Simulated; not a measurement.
# CdS: substituted relatives, part 3 of 4

What happens to the structure of CdS under Cd → Ag; Cd → Ag, S → Cl? Each swap replaces an element on all its sites; cell and atoms are relaxed again.

DFT PBE, scalar-relativistic, plane waves, PAW. Earlier steps stand in the parts before.

## 7. Relaxation repeated from the new cell (AgS)

Contents of input.yaml:

```yaml
crystal:
  lattice:
    - [3.9313679664, 0.0, 0.0]
    - [-1.9656839832, 3.4046645305, 0.0]
    - [0.0, 0.0, 6.8724690623]
  atoms:
    - { symbol: Ag, position: [0.6666666667, 0.3333333333, 0.5102596085] }
    - { symbol: Ag, position: [0.3333333333, 0.6666666667, 0.0102596085] }
    - { symbol: S, position: [0.6666666667, 0.3333333333, 0.8667403915] }
    - { symbol: S, position: [0.3333333333, 0.6666666667, 0.3667403915] }
basis:
  ecutwfc: 420
kpoints:
  mp_grid: { grid: [12, 12, 6] }
hamiltonian:
  xc: pbe
scf:
  occupations: { method: gaussian, width: 0.1 }
output:
  forces: true
  stress: true
  eigenvalues: true
relax:
  adjacent_minimum: "off"
  f_tol: 0.01
  max_steps: 60
  cell: { stress_tol: 0.1 }
```

Command:

```bash
> dft run input.yaml --threads 1 --pin off --max-ram 2560MiB --backend cpu --events-out ev --progress --plain --runs-dir out
```

Standard output, shortened:

```text
Warning: RAYON_NUM_THREADS=1 ignored (pool sized by the plan → 1); use --threads N
[...]
Pseudopotentials: kind: paw
Pseudopotential: Ag, paw, valence charge 19, recommended cutoff 420 eV (normal), Ag.paw
Pseudopotential: S, paw, valence charge 6, recommended cutoff 420 eV (normal), S.paw
Functional definition: PBE
[...]
Crystal: 4 atoms, lattice volume = 91.988 Å³
[...]
  cell:  # Å, volume = 91.9879 Å³
    - [3.9313679663845456, 0.0, 0.0]
    - [-1.9656839831922728, 3.4046645305133834, 0.0]
    - [0.0, 0.0, 6.8724690623]
  atoms:
    - { symbol: Ag, position: [0.6666666666666665, 0.33333333333333326, 0.5102596085] }
    - { symbol: Ag, position: [0.33333333333333326, 0.6666666666666665, 0.0102596085] }
    - { symbol: S, position: [0.6666666666666665, 0.33333333333333326, 0.8667403915000002] }
    - { symbol: S, position: [0.33333333333333326, 0.6666666666666665, 0.3667403915] }
```

It took 31 s on 1 thread of Intel Xeon Platinum 8488C (Sapphire Rapids), shared host; peak memory 0.5 GiB.

The steps of the relaxation:

| step | energy from step 1 (eV/cell) | largest force component (eV/Å) | pressure (GPa) | volume (Å³) |
| --- | --- | --- | --- | --- |
| 1 | 0.0000 | 0.0013 | 0.00 | 91.99 |
| 2 | 0.0000 | 0.0013 | 0.00 | 91.99 |

Step 1 is the start. Step 2 repeats the geometry before it on a plane-wave basis chosen anew for that cell, so its energy need not be comparable with the rows above.

|  | before | after | change |
| --- | --- | --- | --- |
| a (Å) | 3.931 | 3.931 | 0.0 % |
| b (Å) | 3.931 | 3.931 | 0.0 % |
| c (Å) | 6.872 | 6.872 | 0.0 % |
| volume (Å³/atom) | 23.00 | 23.00 | 0.0 % |
| shortest distance (Å) | 2.450 | 2.450 | 0.0 % |
| space group (0.01 Å) | P6_3mc | P6_3mc | same |

Forces and stress were held to the start's 12 operations: a distortion of lower symmetry was not tested.

## 8. Swap Cd → Ag, S → Cl

AgCl starts from the relaxed positions of CdS, with all lengths scaled by 0.995, a guess from tabulated radii.

## 9. A first look at the start (AgCl)

Contents of input.yaml:

```yaml
crystal:
  lattice:
    - [4.1744995511, 0.0, 0.0]
    - [-2.0872497756, 3.6152226594, 0.0]
    - [0.0, 0.0, 6.7948703456]
  atoms:
    - { symbol: Ag, position: [0.6666666667, 0.3333333333, 0.5002641353] }
    - { symbol: Ag, position: [0.3333333333, 0.6666666667, 0.0002641353] }
    - { symbol: Cl, position: [0.6666666667, 0.3333333333, 0.8767358647] }
    - { symbol: Cl, position: [0.3333333333, 0.6666666667, 0.3767358647] }
basis:
  ecutwfc: 420
kpoints:
  mp_grid: { grid: [6, 6, 4] }
hamiltonian:
  xc: pbe
scf:
  occupations: { method: gaussian, width: 0.1 }
output:
  forces: true
  stress: true
  eigenvalues: true
```

Command:

```bash
> dft run input.yaml --threads 1 --pin off --max-ram 2560MiB --backend cpu --events-out ev --progress --plain --runs-dir out
```

Standard output, shortened:

```text
[...]
SCF converged after 6 iterations
Free energy (F): -17341.827158 eV
[...]
E sigma→0 (E₀):  -17341.827158 eV
Fermi energy:    6.431149 eV
[...]
--- Forces (eV/Å), atoms counted from 1 ---
  atom   1  Ag    -0.00000000    -0.00000000     0.00270764
  atom   2  Ag    -0.00000000     0.00000000     0.00270764
  atom   3  Cl    -0.00000000     0.00000000    -0.00270827
  atom   4  Cl     0.00000000    -0.00000000    -0.00270827
[...]
--- Stress (GPa, compression-positive) ---
        3.041483       0.000000       0.000000
       -0.000000       3.041483       0.000000
       -0.000000      -0.000000       2.924723
  P = ⅓ Tr σ = 3.0026 GPa (30.026 kbar)
--- Band table (eV; the first three rows and the last of 21) ---
[...]
```

It took 6.2 s on 1 thread of Intel Xeon Platinum 8488C (Sapphire Rapids), shared host; peak memory 0.39 GiB.

Read-out: pressure 3.0 GPa, largest force 0.00 eV/Å, gap on this mesh 1.21 eV. The gap decides the next run's mesh: 9×9×4 points and a smearing of 0.02 eV.

## 10. Full relaxation (AgCl)

Edit input.yaml of step 9 so:

```diff
@@ -13,3 +13,3 @@
 kpoints:
-  mp_grid: { grid: [6, 6, 4] }
+  mp_grid: { grid: [9, 9, 4] }
 hamiltonian:
@@ -17,3 +17,3 @@
 scf:
-  occupations: { method: gaussian, width: 0.1 }
+  occupations: { method: gaussian, width: 0.02 }
 output:
@@ -22 +22,6 @@
   eigenvalues: true
+relax:
+  adjacent_minimum: "off"
+  f_tol: 0.01
+  max_steps: 60
+  cell: { stress_tol: 0.1 }
```

Command:

```bash
> dft run input.yaml --threads 1 --pin off --max-ram 2560MiB --backend cpu --events-out ev --progress --plain --runs-dir out
```

Standard output:

```text
Warning: RAYON_NUM_THREADS=1 ignored (pool sized by the plan → 1); use --threads N
Engine: dft, x86_64-unknown-linux-gnu
Pseudopotentials: kind: paw
Pseudopotential: Ag, paw, valence charge 19, recommended cutoff 420 eV (normal), Ag.paw
Pseudopotential: Cl, paw, valence charge 7, recommended cutoff 420 eV (normal), Cl.paw
Functional definition: PBE
  parameter kappa = 0.804
  parameter beta = 0.06672455060314922
  exchange = pbe_x(kappa = kappa, mu = beta*pi^2/3)
  correlation = pbe_c(beta = beta)
Crystal: 4 atoms, lattice volume = 102.546 Å³
Basis set: ecut = 420 eV, 1985 PW (Γ), exchange–correlation on 60×60×96 points (8 copies of the dense FFT grid, shifted against one another)
Bands: 32, of which v1, the nominal top of the filled ones, is band 26 counted from 1 (25 counted from 0)
Symmetry: 12 space group operations
Space group: P63mc (ITA 186), of the structure as read, at distance tolerance 4.7e-5 Å
k-points: 36 of 324 (time reversal used)
Non-local potential: Ag, projectors of the file, l = 0: 3, l = 1: 2, l = 2: 2, l = 3: 1
Non-local potential: Cl, projectors of the file, l = 0: 2, l = 1: 2, l = 2: 2
PAW form: soft (Blöchl's): semilocal exchange-correlation on the pseudo side does not see the compensation charge
PAW one-centre angular grid: Ag, 590 points (default); XC on 64 Gauss nodes
PAW one-centre angular grid: Cl, 110 points (default); XC on 64 Gauss nodes
Initial density: superposition of atomic densities (neutral atoms: chi_scale 0, normalization atom), corrected by the library's trained network
Initial wavefunctions: pseudopotential atomic-orbital guess
Functional: x = pbe(κ = 0.804, μ = 0.2195149727645171), c = pbe(β = 0.06672455060314922)
SCF iter   1: F=—  HF=-17341.825845 eV  |F-HF|=—  |Δ(HF+E_count)|=         —  Δρ=5.40e-4  dr2=3.29e-4  ethr=1.77e-3  ⟨swp⟩=6.1  Hψ=4808  notcnv=0
preconditioner: auto → Resta (q_TF=auto, 2.436 Å⁻¹)  ε∞=5.7  [insulator: Δε(μ)=1.214 eV  Ē_g=10.129 eV  σ=0.020 eV  W_gap=1.00  n_scr=22 (ndim 8)  ℏωp=22.0 eV  f_vac=0.193  D(μ)=0.00/eV (n_scr^D=0)  ε∞_Penn≈5.7]
SCF iter   2: F=—  HF=-17341.827194 eV  |F-HF|=—  |Δ(HF+E_count)|=   1.35e-3  Δρ=3.78e-4  dr2=1.34e-4  ethr=6.33e-7  ⟨swp⟩=2.5  Hψ=2786  notcnv=0  defer=56
SCF iter   3: F=—  HF=-17341.827388 eV  |F-HF|=—  |Δ(HF+E_count)|=   1.95e-4  Δρ=2.28e-4  dr2=4.07e-5  ethr=2.59e-7  ⟨swp⟩=2.1  Hψ=1965  notcnv=0  defer=56
SCF iter   4: F=—  HF=-17341.827458 eV  |F-HF|=—  |Δ(HF+E_count)|=   7.00e-5  Δρ=7.50e-5  dr2=4.87e-6  ethr=7.82e-8  ⟨swp⟩=2.1  Hψ=1649  notcnv=0  defer=56
SCF iter   5: F=—  HF=-17341.827465 eV  |F-HF|=—  |Δ(HF+E_count)|=   6.56e-6  Δρ=1.80e-5  dr2=6.92e-7  ethr=9.37e-9  ⟨swp⟩=2.0  Hψ=1676  notcnv=0  defer=56
SCF iter   6: F=-17341.827467 eV  HF=-17341.827467 eV  |F-HF|=1.24e-7  |Δ(HF+E_count)|=   1.78e-6  Δρ=6.91e-6  dr2=7.71e-8  ethr=1.92e-10  ⟨swp⟩=7.0  Hψ=5552  notcnv=0
SCF 1 converged in 6 iterations: F = -17341.827467 eV  dr2 = 7.71e-8
relax step   1: F+E_penalty+E_count = -17341.82746689 eV  Δ(F+E_penalty+E_count) = +0.000e0 eV  max|allowed force component| = 2.325e-3 eV/Å  Δτ_max = 0.0000 Å  P = +3.000 GPa  Ω = 102.546 Å³  (6 SCF iters, dr2 threshold 1.00e-7 eV, accepted)
Crystal: 4 atoms, lattice volume = 108.464 Å³
Basis set: ecut = 420 eV, 2093 PW (Γ), exchange–correlation on 60×60×96 points (8 copies of the dense FFT grid, shifted against one another)
Initial density: handed on by an earlier stage of this run
Initial wavefunctions: those handed on with the density
iter 1 solved again at ethr=6.62e-6 eV; its pass at ethr=3.10e-3 eV (dr2=3.44e-3 eV) is discarded
SCF iter   1: F=—  HF=-17341.895470 eV  |F-HF|=—  |Δ(HF+E_count)|=         —  Δρ=1.38e-3  dr2=3.20e-3  ethr=6.62e-6  ⟨swp⟩=2.3  Hψ=6566  notcnv=0
preconditioner: auto → Resta (q_TF=auto, 2.414 Å⁻¹)  ε∞=5.7  [insulator: Δε(μ)=1.282 eV  Ē_g=9.889 eV  σ=0.020 eV  W_gap=1.00  n_scr=22 (ndim 8)  ℏωp=21.4 eV  f_vac=0.216  D(μ)=0.00/eV (n_scr^D=0)  ε∞_Penn≈5.7]
SCF iter   2: F=—  HF=-17341.894751 eV  |F-HF|=—  |Δ(HF+E_count)|=   7.20e-4  Δρ=7.66e-4  dr2=7.74e-4  ethr=6.15e-6  ⟨swp⟩=2.0  Hψ=1693  notcnv=0
SCF iter   3: F=—  HF=-17341.894652 eV  |F-HF|=—  |Δ(HF+E_count)|=   9.87e-5  Δρ=1.96e-4  dr2=7.81e-5  ethr=1.49e-6  ⟨swp⟩=2.2  Hψ=1730  notcnv=0
SCF iter   4: F=—  HF=-17341.894749 eV  |F-HF|=—  |Δ(HF+E_count)|=   9.72e-5  Δρ=1.15e-4  dr2=1.29e-5  ethr=1.50e-7  ⟨swp⟩=2.0  Hψ=1728  notcnv=0
SCF iter   5: F=—  HF=-17341.894757 eV  |F-HF|=—  |Δ(HF+E_count)|=   8.16e-6  Δρ=3.42e-5  dr2=1.53e-6  ethr=2.48e-8  ⟨swp⟩=2.0  Hψ=2016  notcnv=0
SCF iter   6: F=-17341.894761 eV  HF=-17341.894761 eV  |F-HF|=2.09e-7  |Δ(HF+E_count)|=   3.75e-6  Δρ=6.50e-6  dr2=6.33e-8  ethr=7.69e-10  ⟨swp⟩=6.0  Hψ=4958  notcnv=0
SCF 2 converged in 6 iterations: F = -17341.894761 eV  dr2 = 6.33e-8
relax step   2: F+E_penalty+E_count = -17341.89476133 eV  Δ(F+E_penalty+E_count) = -6.729e-2 eV  max|allowed force component| = 1.727e-3 eV/Å  Δτ_max = 0.0005 Å  P = +0.822 GPa  Ω = 108.464 Å³  energy of the carried Pulay correction = -1.164e-3 eV  (6 SCF iters, dr2 threshold 4.00e-7 eV, accepted)
Crystal: 4 atoms, lattice volume = 110.882 Å³
Basis set: ecut = 420 eV, 2177 PW (Γ), exchange–correlation on 60×60×96 points (8 copies of the dense FFT grid, shifted against one another)
iter 1 solved again at ethr=1.32e-6 eV; its pass at ethr=3.10e-3 eV (dr2=6.89e-4 eV) is discarded
SCF iter   1: F=—  HF=-17341.901478 eV  |F-HF|=—  |Δ(HF+E_count)|=         —  Δρ=5.90e-4  dr2=6.61e-4  ethr=1.32e-6  ⟨swp⟩=1.9  Hψ=5541  notcnv=0
preconditioner: auto → Resta (q_TF=auto, 2.405 Å⁻¹)  ε∞=5.7  [insulator: Δε(μ)=1.305 eV  Ē_g=9.800 eV  σ=0.020 eV  W_gap=1.00  n_scr=22 (ndim 8)  ℏωp=21.2 eV  f_vac=0.222  D(μ)=0.00/eV (n_scr^D=0)  ε∞_Penn≈5.7]
SCF iter   2: F=—  HF=-17341.901318 eV  |F-HF|=—  |Δ(HF+E_count)|=   1.60e-4  Δρ=3.24e-4  dr2=1.39e-4  ethr=1.27e-6  ⟨swp⟩=2.3  Hψ=1735  notcnv=0
SCF iter   3: F=—  HF=-17341.901347 eV  |F-HF|=—  |Δ(HF+E_count)|=   2.98e-5  Δρ=9.44e-5  dr2=1.88e-5  ethr=2.68e-7  ⟨swp⟩=2.2  Hψ=2027  notcnv=0
SCF iter   4: F=—  HF=-17341.901350 eV  |F-HF|=—  |Δ(HF+E_count)|=   2.59e-6  Δρ=4.87e-5  dr2=2.68e-6  ethr=3.61e-8  ⟨swp⟩=2.2  Hψ=1617  notcnv=0
SCF iter   5: F=-17341.901353 eV  HF=-17341.901352 eV  |F-HF|=6.57e-7  |Δ(HF+E_count)|=   2.21e-6  Δρ=1.41e-5  dr2=2.83e-7  ethr=7.69e-10  ⟨swp⟩=2.9  Hψ=4324  notcnv=0
SCF 3 converged in 5 iterations: F = -17341.901353 eV  dr2 = 2.83e-7
relax step   3: F+E_penalty+E_count = -17341.90135285 eV  Δ(F+E_penalty+E_count) = -6.592e-3 eV  max|allowed force component| = 3.975e-3 eV/Å  Δτ_max = 0.0014 Å  P = +0.116 GPa  Ω = 110.882 Å³  energy of the carried Pulay correction = -1.610e-3 eV  (5 SCF iters, dr2 threshold 4.00e-7 eV, accepted)
Crystal: 4 atoms, lattice volume = 111.304 Å³
iter 1 solved again at ethr=5.29e-7 eV; its pass at ethr=3.10e-3 eV (dr2=2.75e-4 eV) is discarded
SCF iter   1: F=—  HF=-17341.901581 eV  |F-HF|=—  |Δ(HF+E_count)|=         —  Δρ=4.93e-4  dr2=2.07e-4  ethr=5.29e-7  ⟨swp⟩=2.5  Hψ=5575  notcnv=0
preconditioner: auto → Resta (q_TF=auto, 2.403 Å⁻¹)  ε∞=5.7  [insulator: Δε(μ)=1.307 eV  Ē_g=9.786 eV  σ=0.020 eV  W_gap=1.00  n_scr=22 (ndim 8)  ℏωp=21.1 eV  f_vac=0.223  D(μ)=0.00/eV (n_scr^D=0)  ε∞_Penn≈5.7]
SCF iter   2: F=—  HF=-17341.901525 eV  |F-HF|=—  |Δ(HF+E_count)|=   5.56e-5  Δρ=2.43e-4  dr2=4.35e-5  ethr=3.98e-7  ⟨swp⟩=2.5  Hψ=1771  notcnv=0
SCF iter   3: F=—  HF=-17341.901572 eV  |F-HF|=—  |Δ(HF+E_count)|=   4.65e-5  Δρ=3.91e-5  dr2=1.11e-6  ethr=8.36e-8  ⟨swp⟩=2.0  Hψ=1726  notcnv=0
SCF iter   4: F=—  HF=-17341.901563 eV  |F-HF|=—  |Δ(HF+E_count)|=   8.46e-6  Δρ=1.69e-5  dr2=2.64e-7  ethr=2.13e-9  ⟨swp⟩=2.0  Hψ=1728  notcnv=0
SCF iter   5: F=-17341.901563 eV  HF=-17341.901563 eV  |F-HF|=4.85e-8  |Δ(HF+E_count)|=   5.09e-8  Δρ=4.82e-6  dr2=3.79e-8  ethr=8.06e-11  ⟨swp⟩=2.7  Hψ=4345  notcnv=0
SCF 4 converged in 5 iterations: F = -17341.901563 eV  dr2 = 3.79e-8
relax step   4: F+E_penalty+E_count = -17341.90156346 eV  Δ(F+E_penalty+E_count) = -2.106e-4 eV  max|allowed force component| = 3.090e-3 eV/Å  Δτ_max = 0.0061 Å  P = +0.001 GPa  Ω = 111.304 Å³  energy of the carried Pulay correction = -1.687e-3 eV  (5 SCF iters, dr2 threshold 4.19e-8 eV, accepted)
Initial wavefunctions: pseudopotential atomic-orbital guess (no wavefunctions were taken with the density)
iter 1 solved again at ethr=9.52e-8 eV; its pass at ethr=3.10e-3 eV (dr2=4.95e-5 eV) is discarded
SCF iter   1: F=—  HF=-17341.902160 eV  |F-HF|=—  |Δ(HF+E_count)|=         —  Δρ=1.83e-4  dr2=4.46e-6  ethr=9.52e-8  ⟨swp⟩=3.0  Hψ=7741  notcnv=0
SCF iter   2: F=—  HF=-17341.902756 eV  |F-HF|=—  |Δ(HF+E_count)|=   5.96e-4  Δρ=8.85e-5  dr2=1.08e-6  ethr=8.58e-9  ⟨swp⟩=2.3  Hψ=2045  notcnv=0
SCF iter   3: F=—  HF=-17341.902924 eV  |F-HF|=—  |Δ(HF+E_count)|=   1.68e-4  Δρ=2.85e-5  dr2=1.03e-7  ethr=2.08e-9  ⟨swp⟩=2.0  Hψ=1657  notcnv=0
SCF iter   4: F=—  HF=-17341.902941 eV  |F-HF|=—  |Δ(HF+E_count)|=   1.70e-5  Δρ=1.27e-6  dr2=1.87e-9  ethr=1.97e-10  ⟨swp⟩=2.0  Hψ=1741  notcnv=0
SCF iter   5: F=—  HF=-17341.902941 eV  |F-HF|=—  |Δ(HF+E_count)|=   8.86e-9  Δρ=3.47e-7  dr2=2.28e-10  ethr=1.00e-12  ⟨swp⟩=5.0  Hψ=4448  notcnv=0
SCF iter   6: F=-17341.902941 eV  HF=-17341.902941 eV  |F-HF|=7.28e-12  |Δ(HF+E_count)|=  6.26e-10  Δρ=1.31e-7  dr2=2.02e-11  ethr=1.00e-12  ⟨swp⟩=4.0  Hψ=3795  notcnv=0
SCF 5 converged in 6 iterations: F = -17341.902941 eV  dr2 = 2.02e-11
relax step   5: F+E_penalty+E_count = -17341.90294101 eV  Δ(F+E_penalty+E_count) = -1.378e-3 eV  max|allowed force component| = 3.079e-3 eV/Å  Δτ_max = 0.0000 Å  P = -0.010 GPa  Ω = 111.304 Å³  stress off target by 1.15e-2 GPa  SCF on the basis re-selected at this cell (its energy is not comparable with the rows above)  (6 SCF iters)
basis re-selected at this cell: Δ(F+E_penalty+E_count) = -1.378e-3 eV, ΔP = -0.011 GPa vs the last step (what re-selecting the basis moved, of the pressure what is left beyond the Pulay correction that the steps carried, after the strain that the cell walked since its last selection, with what the two solves' SCF thresholds leave and, on support functions, any second-order correction that the steps lacked; it is no measure of the basis error at this ecutwfc). This SCF's stress stands 1.15e-2 GPa from its target on what of the cell is left free (relax.cell.stress_tol is 1.00e-1 GPa) and its largest allowed force component is 3.08e-3 eV/Å (relax.f_tol is 1.00e-2 eV/Å): within both
SCF converged after 6 iterations
Free energy (F): -17341.902941 eV
Harris-Foulkes:  -17341.902941 eV  (|F-HF|=7.28e-12)
Internal energy: -17341.902941 eV  (E = F + TS)
E sigma→0 (E₀):  -17341.902941 eV
Fermi energy:    5.351663 eV
--- Per-component energies (eV) ---
  E_band       = -881.893774
  E_kinetic    = 1377.419472
  E_local      = -7585.628594  (includes V_loc(G=0)·N_el)
  E_nonlocal   = 224.344939
  E_hartree    = 3318.124496
  E_xc         = -579.391307
  E_vxc        = -707.456586  (∫ρ·V_xc dr)
  E_paw        = -9129.231913  (= ΣΔE_a)
  E_vpaw       = -826.822770  (= ΣTr[D̂ρ^β])
  E_aug_tail   = 0.000798  (compensation charges beyond the density's cutoff)
  E_ewald      = -4967.540831
  E_smearing   = -0.000000  (= −TS)
  E_closure    = 0.000000  (closes the sum)
  Σ components = -17341.902941   (vs F -17341.902941, Δ=0.00e0)
--- Forces (eV/Å), atoms counted from 1 ---
  atom   1  Ag    -0.00000000     0.00000000    -0.00307896
  atom   2  Ag     0.00000000     0.00000000    -0.00307896
  atom   3  Cl     0.00000000    -0.00000000     0.00307844
  atom   4  Cl    -0.00000000     0.00000000     0.00307844
  max |Σ_I F_I| component: 1.02e-6 eV/Å
--- Stress (GPa, compression-positive) ---
       -0.011469       0.000000       0.000000
        0.000000      -0.011469       0.000000
        0.000000       0.000000      -0.007375
  P = ⅓ Tr σ = -0.0101 GPa (-0.101 kbar)
--- Band table (eV; the first three rows and the last of 36) ---
  k-point 0: bands = ["-84.7947", "-84.7946", "-48.3293", "-48.3293", "-48.3292", "-48.3291", "-48.3291", "-48.3284", "-9.9877", "-9.8197", "0.7617", "0.8072", "0.8072", "0.8593", "0.9442", "0.9442", "2.6027", "2.6027", "2.7575", "2.7575", "2.8320", "4.1725", "4.1725", "4.5921", "4.6978", "4.6978", "6.0053", "8.2723", "11.4398", "12.6771", "12.6771", "13.0033"]
  k-point 1: bands = ["-84.7947", "-84.7946", "-48.3292", "-48.3292", "-48.3291", "-48.3291", "-48.3291", "-48.3285", "-9.9632", "-9.8444", "0.7206", "0.7996", "0.8228", "0.8228", "0.9192", "0.9192", "2.6303", "2.6303", "2.7411", "2.7411", "3.0944", "4.2468", "4.2468", "4.2578", "4.6191", "4.6191", "6.5166", "8.0868", "11.3289", "12.3612", "12.7069", "12.7069"]
  k-point 2: bands = ["-84.7946", "-84.7946", "-48.3292", "-48.3292", "-48.3292", "-48.3292", "-48.3288", "-48.3288", "-9.9038", "-9.9038", "0.7134", "0.7134", "0.8664", "0.8664", "0.8664", "0.8664", "2.6911", "2.6911", "2.6911", "2.6911", "3.6670", "3.6670", "4.4308", "4.4308", "4.4308", "4.4308", "7.4296", "7.4296", "11.5264", "11.5264", "12.8784", "12.8784"]
  k-point 35: bands = ["-84.7946", "-84.7946", "-48.3297", "-48.3297", "-48.3295", "-48.3295", "-48.3287", "-48.3287", "-9.7843", "-9.7843", "0.7362", "0.7362", "0.9464", "0.9464", "1.2221", "1.2221", "2.6067", "2.6067", "2.8361", "2.8361", "2.9807", "2.9807", "3.3931", "3.3931", "3.8511", "3.8511", "9.7589", "9.7589", "11.2165", "11.2165", "11.3347", "11.3347"]
--- Relaxed structure (4 steps of the walk, 4 accepted, 1 SCFs on fresh bases) ---
  F+E_penalty+E_count = -17341.90294101 eV   max|allowed force component| = 3.079e-3 eV/Å   (the final SCF, on the basis selected at the relaxed cell)
  cell:  # Å, volume = 111.3041 Å³
    - [4.300987532977725, 2.974202392244813e-11, 8.0157618210256e-34]
    - [-2.1504937665146207, 3.724764464904, -7.974654263544242e-34]
    - [2.679361872874017e-34, 0.0, 6.9477507346393885]
  atoms:
    - { symbol: Ag, position: [0.6666666666666667, 0.33333333333333326, 0.499077165408974] }
    - { symbol: Ag, position: [0.3333333333333334, 0.6666666666666667, -0.0009228345910260471] }
    - { symbol: Cl, position: [0.6666666666666667, 0.33333333333333326, 0.8779228345910262] }
    - { symbol: Cl, position: [0.3333333333333334, 0.6666666666666667, 0.37792283459102605] }
```

Wall time 45 s (1 thread of Intel Xeon Platinum 8488C (Sapphire Rapids), shared host); peak memory 0.46 GiB.

The steps of the relaxation:

| step | energy from step 1 (eV/cell) | largest force component (eV/Å) | pressure (GPa) | volume (Å³) |
| --- | --- | --- | --- | --- |
| 1 | 0.0000 | 0.0023 | 3.00 | 102.55 |
| 2 | -0.0673 | 0.0017 | 0.82 | 108.46 |
| 3 | -0.0739 | 0.0040 | 0.12 | 110.88 |
| 4 | -0.0741 | 0.0031 | 0.00 | 111.30 |
| 5 | -0.0755 | 0.0031 | -0.01 | 111.30 |

Step 1 is the start. Step 5 repeats the geometry before it on a plane-wave basis chosen anew for that cell, so its energy need not be comparable with the rows above.

|  | before | after | change |
| --- | --- | --- | --- |
| a (Å) | 4.174 | 4.301 | +3.0 % |
| b (Å) | 4.174 | 4.301 | +3.0 % |
| c (Å) | 6.795 | 6.948 | +2.2 % |
| volume (Å³/atom) | 25.64 | 27.83 | +8.5 % |
| shortest distance (Å) | 2.552 | 2.622 | +2.7 % |
| space group (0.01 Å) | P6_3mc | P6_3mc | same |

The run keeps the 12 symmetry operations of the start, so it could not have lowered the symmetry.

(Continued in part 4 of 4.)
